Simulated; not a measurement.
# TeAs (Fm-3m): settings compared

One crystal, TeAs, is run at these levels: PBE0, PBEsol0, B3LYP; tasks: single point, relaxation of cell and atoms.

All numbers are computed with an electronic-structure code; they aren't measurements. Logs are shortened: lines on timing, memory, paths and dates and some standing lists are left out, and cuts for length are marked.

**1. The structure**

Symmetry: Fm-3m, No. 225, cubic system. Conventional cell: a = 5.935 Å, b = 5.935 Å, c = 5.935 Å, α = 90.00°, β = 90.00°, γ = 90.00°. Te (site symmetry m-3m) is surrounded by 6 As at 2.97 Å. Around As (site symmetry m-3m) lie 6 Te at 2.97 Å.

The cell comes from a database or a generator and needn't be the stable form of this composition.

**2. Single point, PBE0, spin-orbit coupling, no magnetisation**

input reads:

```
crystal:
  lattice:
    - [0.0, 2.967667, 2.967667]
    - [2.967667, 0.0, 2.967667]
    - [2.967667, 2.967667, 0.0]
  atoms:
    - { symbol: Te, position: [0.5, 0.5, 0.5] }
    - { symbol: As, position: [0.0, 0.0, 0.0] }
hamiltonian:
  xc: pbe0
  pseudopotentials: { kind: paw_fr }
magnetization:
  noncollinear: true
  spin_orbit: true
kpoints:
  mp_grid: { grid: [4, 4, 4] }
scf:
  occupations: { method: fermi_dirac, width: 0.05 }
output:
  forces: true
  stress: true
  eigenvalues: true
```

Potentials or basis: built-in PAW.

Output:

```text
Warning: output.stress: scf.convergence.dr2_threshold = 1e-7 eV (the SCF's general default) is looser than the 2e-10 eV advised for a printed stress (1e-10 eV for each atom of the cell: 2). What an SCF threshold leaves in a stress goes as its square root, and in the free energy as the threshold itself, and one threshold admits the most on a small cell: of the crystals measured, under no hybrid functional and no lock of the moments, on runs that ended without the residual-converged pass, on stresses that held no estimate of that error, the worst erred by over 100 MPa in a component at 1e-7 eV an atom and by under 5 at 1e-10. Set scf.convergence.dr2_threshold to 2e-10 eV or tighter. The threshold is an SCF's pass mark: one that does not reach it within its budget of iterations ends unconverged, or closes short of it on a stop that the run arms, and scf.convergence.dr2_threshold's page says what that costs each kind of run
Warning: output.stress: scf.exx.energy_threshold = 1e-6 eV is looser than the 2e-8 eV advised for a stress under a hybrid functional (1e-8 eV for each atom of the cell: 2). Every SCF of the exchange loop can meet its threshold on dr2 while the loop round them stops early: no threshold on dr2 bounds what that leaves in the stress. Set scf.exx.energy_threshold to 2e-8 eV or tighter. The threshold is the loop's pass mark: a loop that does not reach it within its budget of cycles ends unconverged, and scf.exx.energy_threshold's page has the law
GPUs: using 1 of 1 available (devices: 1).
Engine: dft, x86_64-unknown-linux-gnu
Pseudopotentials: kind: paw_fr
Pseudopotential: Te, paw_fr, valence charge 16, recommended cutoff 420 eV (normal), Te.paw#standard-fr
Pseudopotential: As, paw_fr, valence charge 15, recommended cutoff 420 eV (normal), As.paw#standard-fr
Functional definition: PBE0
  parameter a = 0.25
  parameter kappa = 0.804
  parameter beta = 0.06672455060314922
  exchange = (1 - a)*pbe_x(kappa = kappa, mu = beta*pi^2/3) + a*exact_x
  correlation = pbe_c(beta = beta)
non-collinear run that drives no moment, with spin-orbit: no starting moment large enough to seed its density (crystal.atoms[].spin), no starting occupations that ask for one, no magnetisation constraint and no magnetic field, so the semilocal B_xc is pinned to zero
device memory: the entry about to start is reckoned to put 1.4 GiB on a device that reports 46.1 GiB free (of which the cap on the GPU budget leaves the run 18.0 GiB)
GPU FFT provider: cuFFT
GPU libraries: cuBLAS 13.8.2, cuFFT 12.4.0, cuSOLVER 12.3.4
Crystal: 2 atoms, lattice volume = 52.273 Å³
Basis set: ecut = 420 eV, 965 PW (Γ), exchange–correlation on 60×60×60 points (8 copies of the dense FFT grid, shifted against one another)
Bands: 40, of which v1, the nominal top of the filled ones, is band 31 counted from 1 (30 counted from 0)
Symmetry: 48 space group operations + 48 with time reversal
Magnetic group: BNS 225.117 (UNI 1619), of the structure as read, at distance tolerance 3.7e-5 Å
k-points: 8 of 64
Projection manifold: j_resolved (fully-relativistic pseudo-atomic orbitals)
Non-local potential: Te, projectors of the file, l = 0: 2, l = 1: 4, l = 2: 4, l = 3: 4
Non-local potential: As, projectors of the file, l = 0: 2, l = 1: 4, l = 2: 6, l = 3: 2
PAW form: soft (Blöchl's): semilocal exchange-correlation on the pseudo side does not see the compensation charge
PAW frozen core: Te, regenerated for the run's functional, and the local potential with it (the file was generated under x = pbe(κ = 0.804, μ = 0.2195149727645171), c = pbe(β = 0.06672455060314922))
PAW frozen core: As, regenerated for the run's functional, and the local potential with it (the file was generated under x = pbe(κ = 0.804, μ = 0.2195149727645171), c = pbe(β = 0.06672455060314922))
PAW one-centre angular grid: Te, 590 points (default); XC on 64 Gauss nodes
PAW one-centre angular grid: As, 590 points (default); XC on 64 Gauss nodes
Initial density: superposition of atomic densities (chi_scale 0.1, normalization cell, long waves kept (reshape's long-wave potential 0.00 eV rms))
Initial wavefunctions: pseudopotential atomic-orbital guess
GPU buffer pool allocated for 27000 grid points (all kernels)
GPU transforms: local potential and band sums: pruned to the plane-wave sphere, on 30×30×30
Functional: x = pbe(κ = 0.804, μ = 0.2195149727645171), c = pbe(β = 0.06672455060314922), warm-up for x = 0.75 pbe(κ = 0.804, μ = 0.2195149727645171) + 0.25 exact, c = pbe(β = 0.06672455060314922)
iter 1 solved again at ethr=1.85e-4 eV; its pass at ethr=1.00e-1 eV (dr2=5.74e-2 eV) is discarded
[... 42 lines left out ...]
Frozen-core exchange: fock
SCF iter   1: F=—  HF=-11837.467187 eV  |F-HF|=—  |Δ(HF+E_count)|=         —  Δρ=6.90e-5  dr2=8.32e-6  dr2_m=0.00e0 (ungated)  ethr=1.26e-6  |M|=0.00e0 ∫|m|=0.00e0 μB  |m|>n=0.0e0 m-floor=0.0e0 τ_xc=0.0e0  β_m=0.30  ⟨swp⟩=2.4  Hψ=646  notcnv=0
preconditioner: auto → none  [insulator: Δε(μ)=1.087 eV  Ē_g=12.054 eV  σ=0.050 eV  W_gap=0.75  n_scr=14 (ndim 8)  ℏωp=17.0 eV  f_vac=0.006  D(μ)=0.94/eV (n_scr^D=0)]
SCF iter   2: F=—  HF=-11837.467186 eV  |F-HF|=—  |Δ(HF+E_count)|=   9.84e-7  Δρ=3.25e-5  dr2=4.66e-6  dr2_m=0.00e0 (ungated)  ethr=1.45e-8  |M|=0.00e0 ∫|m|=0.00e0 μB  |m|>n=0.0e0 m-floor=0.0e0 τ_xc=0.0e0  β_m=0.52  ⟨swp⟩=3.1  Hψ=732  notcnv=0
SCF iter   3: F=—  HF=-11837.467186 eV  |F-HF|=—  |Δ(HF+E_count)|=   5.04e-8  Δρ=1.17e-5  dr2=4.57e-6  dr2_m=0.00e0 (ungated)  ethr=7.50e-10  |M|=0.00e0 ∫|m|=0.00e0 μB  |m|>n=0.0e0 m-floor=0.0e0 τ_xc=0.0e0  β_m=0.52  ⟨swp⟩=3.0  Hψ=836  notcnv=0
SCF iter   4: F=—  HF=-11837.467266 eV  |F-HF|=—  |Δ(HF+E_count)|=   8.04e-5  Δρ=3.30e-5  dr2=1.61e-6  dr2_m=0.00e0 (ungated)  ethr=1.01e-10  |M|=0.00e0 ∫|m|=0.00e0 μB  |m|>n=0.0e0 m-floor=0.0e0 τ_xc=0.0e0  β_m=0.52  ⟨swp⟩=4.5  Hψ=1196  notcnv=0
SCF iter   5: F=—  HF=-11837.467266 eV  |F-HF|=—  |Δ(HF+E_count)|=   5.63e-7  Δρ=5.56e-6  dr2=9.69e-8  dr2_m=0.00e0 (ungated)  ethr=1.01e-10  |M|=0.00e0 ∫|m|=0.00e0 μB  |m|>n=0.0e0 m-floor=0.0e0 τ_xc=0.0e0  β_m=0.73  ⟨swp⟩=4.1  Hψ=964  notcnv=0
SCF iter   6: F=—  HF=-11837.467266 eV  |F-HF|=—  |Δ(HF+E_count)|=   7.73e-9  Δρ=8.87e-7  dr2=5.69e-8  dr2_m=0.00e0 (ungated)  ethr=1.01e-10  |M|=0.00e0 ∫|m|=0.00e0 μB  |m|>n=0.0e0 m-floor=0.0e0 τ_xc=0.0e0  β_m=0.75  ⟨swp⟩=3.0  Hψ=620  notcnv=0
SCF iter   7: F=—  HF=-11837.467266 eV  |F-HF|=—  |Δ(HF+E_count)|=   2.63e-7  Δρ=5.77e-6  dr2=4.32e-8  dr2_m=0.00e0 (ungated)  ethr=2.39e-12  |M|=0.00e0 ∫|m|=0.00e0 μB  |m|>n=0.0e0 m-floor=0.0e0 τ_xc=0.0e0  β_m=0.75  ⟨swp⟩=4.4  Hψ=1134  notcnv=0
SCF iter   8: F=-11837.467266 eV  HF=-11837.467266 eV  |F-HF|=2.22e-10  |Δ(HF+E_count)|=   1.35e-8  Δρ=4.48e-7  dr2=1.86e-9  dr2_m=0.00e0 (ungated)  ethr=2.39e-12  |M|=0.00e0 ∫|m|=0.00e0 μB  |m|>n=0.0e0 m-floor=0.0e0 τ_xc=0.0e0  ⟨swp⟩=4.4  Hψ=756  notcnv=0
SCF 3 converged in 8 iterations: F = -11837.467266 eV  dr2 = 1.86e-9
  Residual-converged pass: ⟨swp⟩=2.0  Hψ=506  notcnv=0  max |occ|·‖R‖ = 2.2e-6 eV (tolerance 2.4e-6 eV)  dr2=1.86e-9  dr2_m=0.00e0 (ungated)  dr2_onsite=7.43e-11  max |Δocc| = 1.3e-14
hybrid outer 2: dexx = +1.061e-6 eV, tail = 3.35e-8 eV, Δε = 2.55e-3 eV (about 1.14e-4 eV left of the loop's levels)
hybrid SCF converged: 2 outer / 17 inner (+8 warm-up), last move |dexx| = 1.06e-6 eV, tail = 3.35e-8 eV
Magnetization: |M| = 0.0000 μB,  M = (+0.0000, +0.0000, +0.0000) μB
Absolute magnetization: 0.0000 μB (∫|m|)
  site 0: m = (+0.0000, +0.0000, +0.0000) μB, |m| = 0.0000 μB  (R = 1.22 Å)
  site 1: m = (+0.0000, +0.0000, +0.0000) μB, |m| = 0.0000 μB  (R = 1.22 Å)
Free energy (F): -11837.467266 eV
Frozen-core exchange: fock
Harris-Foulkes:  -11837.467266 eV  (|F-HF|=2.22e-10)
Internal energy: -11837.460145 eV  (E = F + TS)
E sigma→0 (E₀):  -11837.463705 eV
Entropy (-TS):   -0.007121 eV (-3.561 meV/atom)
Fermi energy:    10.675993 eV
--- Per-component energies (eV) ---
  E_band       = -568.264203
  E_kinetic    = 280.143417
  E_local      = -2800.441375  (includes V_loc(G=0)·N_el)
  E_nonlocal   = -982.316025
  E_hartree    = 1675.985217
  E_xc         = -156.652203
  E_vxc        = -141.315074  (∫ρ·V_xc dr)
  E_exx        = -118.407233  (= α·E_x^exact, valence–valence)
  E_paw        = -6425.165345  (= ΣΔE_a)
  E_vpaw       = -39.491338  (= ΣTr[D̂ρ^β])
  E_aug_tail   = -0.000208  (compensation charges beyond the density's cutoff)
  E_ewald      = -3309.658319
  E_core_change = -0.948070  (= ΣΔE_core)
  E_smearing   = -0.007121  (= −TS)
  E_closure    = 0.000000  (closes the sum)
  Σ components = -11837.467266   (vs F -11837.467266, Δ=1.82e-12)
--- Forces (eV/Å), atoms counted from 1 ---
  atom   1  Te    -0.00000000     0.00000000    -0.00000000
  atom   2  As    -0.00000000     0.00000000     0.00000000
  max |Σ_I F_I| component: 9.47e-30 eV/Å
--- Stress (GPa, compression-positive) ---
       -2.961656       0.000000       0.000000
        0.000000      -2.961656       0.000000
        0.000000       0.000000      -2.961656
  P = ⅓ Tr σ = -2.9617 GPa (-29.617 kbar)
--- Band table (eV; the first three rows and the last of 8) ---
  k-point 0: bands = ["-31.1904", "-31.1904", "-31.1904", "-31.1904", "-30.5031", "-30.5031", "-30.5031", "-30.5031", "-29.7639", "-29.7639", "-29.7639", "-29.7639", "-29.7590", "-29.7590", "-29.6845", "-29.6845", "-29.6820", "-29.6820", "-29.6820", "-29.6820", "-5.9640", "-5.9640", "2.2911", "2.2911", "6.3776", "6.3776", "7.1613", "7.1613", "7.1613", "7.1613", "12.8100", "12.8100", "13.7535", "13.7535", "13.7535", "13.7535", "16.1062", "16.1062", "16.1062", "16.1062"]
  k-point 1: bands = ["-31.1899", "-31.1899", "-31.1893", "-31.1893", "-30.5024", "-30.5024", "-30.5022", "-30.5022", "-29.7601", "-29.7601", "-29.7599", "-29.7599", "-29.7554", "-29.7554", "-29.6881", "-29.6881", "-29.6873", "-29.6873", "-29.6870", "-29.6870", "-5.2095", "-5.2095", "0.1233", "0.1233", "6.7603", "6.7603", "7.3951", "7.3951", "8.0052", "8.0052", "10.7312", "10.7312", "11.4250", "11.4250", "11.7425", "11.7425", "16.5555", "16.5555", "17.5698", "17.5698"]
  k-point 2: bands = ["-31.1892", "-31.1892", "-31.1882", "-31.1882", "-30.5015", "-30.5015", "-30.5012", "-30.5012", "-29.7554", "-29.7554", "-29.7550", "-29.7550", "-29.7513", "-29.7513", "-29.6943", "-29.6943", "-29.6924", "-29.6924", "-29.6905", "-29.6905", "-3.2756", "-3.2756", "-2.7671", "-2.7671", "7.5227", "7.5227", "8.3723", "8.3723", "8.4883", "8.4883", "8.7625", "8.7625", "8.8039", "8.8039", "9.6434", "9.6434", "19.8399", "19.8399", "20.1717", "20.1717"]
  k-point 7: bands = ["-31.1888", "-31.1888", "-31.1886", "-31.1886", "-30.5017", "-30.5017", "-30.5017", "-30.5017", "-29.7595", "-29.7595", "-29.7594", "-29.7594", "-29.7515", "-29.7515", "-29.6911", "-29.6911", "-29.6878", "-29.6878", "-29.6871", "-29.6871", "-2.6597", "-2.6597", "-2.0968", "-2.0968", "3.3436", "3.3436", "3.5513", "3.5513", "8.7089", "8.7089", "9.4022", "9.4022", "16.0226", "16.0226", "16.1629", "16.1629", "16.5597", "16.5597", "16.7171", "16.7171"]
```

Wall time 75 s (1 × NVIDIA H100 80GB HBM3 with 2 threads of AMD EPYC 7R13 (Zen 3), shared host); peak memory 2 GiB.

What came out:

| Item | Value |
| --- | --- |
| Free energy | -11837.4673 eV |
| Pressure | -3.0 GPa |
| Band gap on the k mesh | none (metal or under the smearing width) |

Levels at points of the mesh, in eV from the Fermi level:
```csv
k point,band 28,band 29,band 30,band 31,band 32,band 33
"(0.00, 0.00, 0.00)",-3.51,-3.51,-3.51,2.13,2.13,3.08
"(0.00, 0.00, -0.50)",-2.30,-2.19,-2.19,-1.91,-1.91,-1.87
"(0.00, -0.50, -0.50)",-6.07,-5.66,-5.66,2.45,2.45,4.30
```

Caveat: the k mesh is coarse (spacing up to 0.46 Å⁻¹), so the values aren't converged, least of all with exact exchange; the PAW data sets come from PBE, with cores solved anew for the run's functional, which leaves a small shift of forces and pressure; the thresholds are loose for stress.

(Part 1 of 2 ends here.)
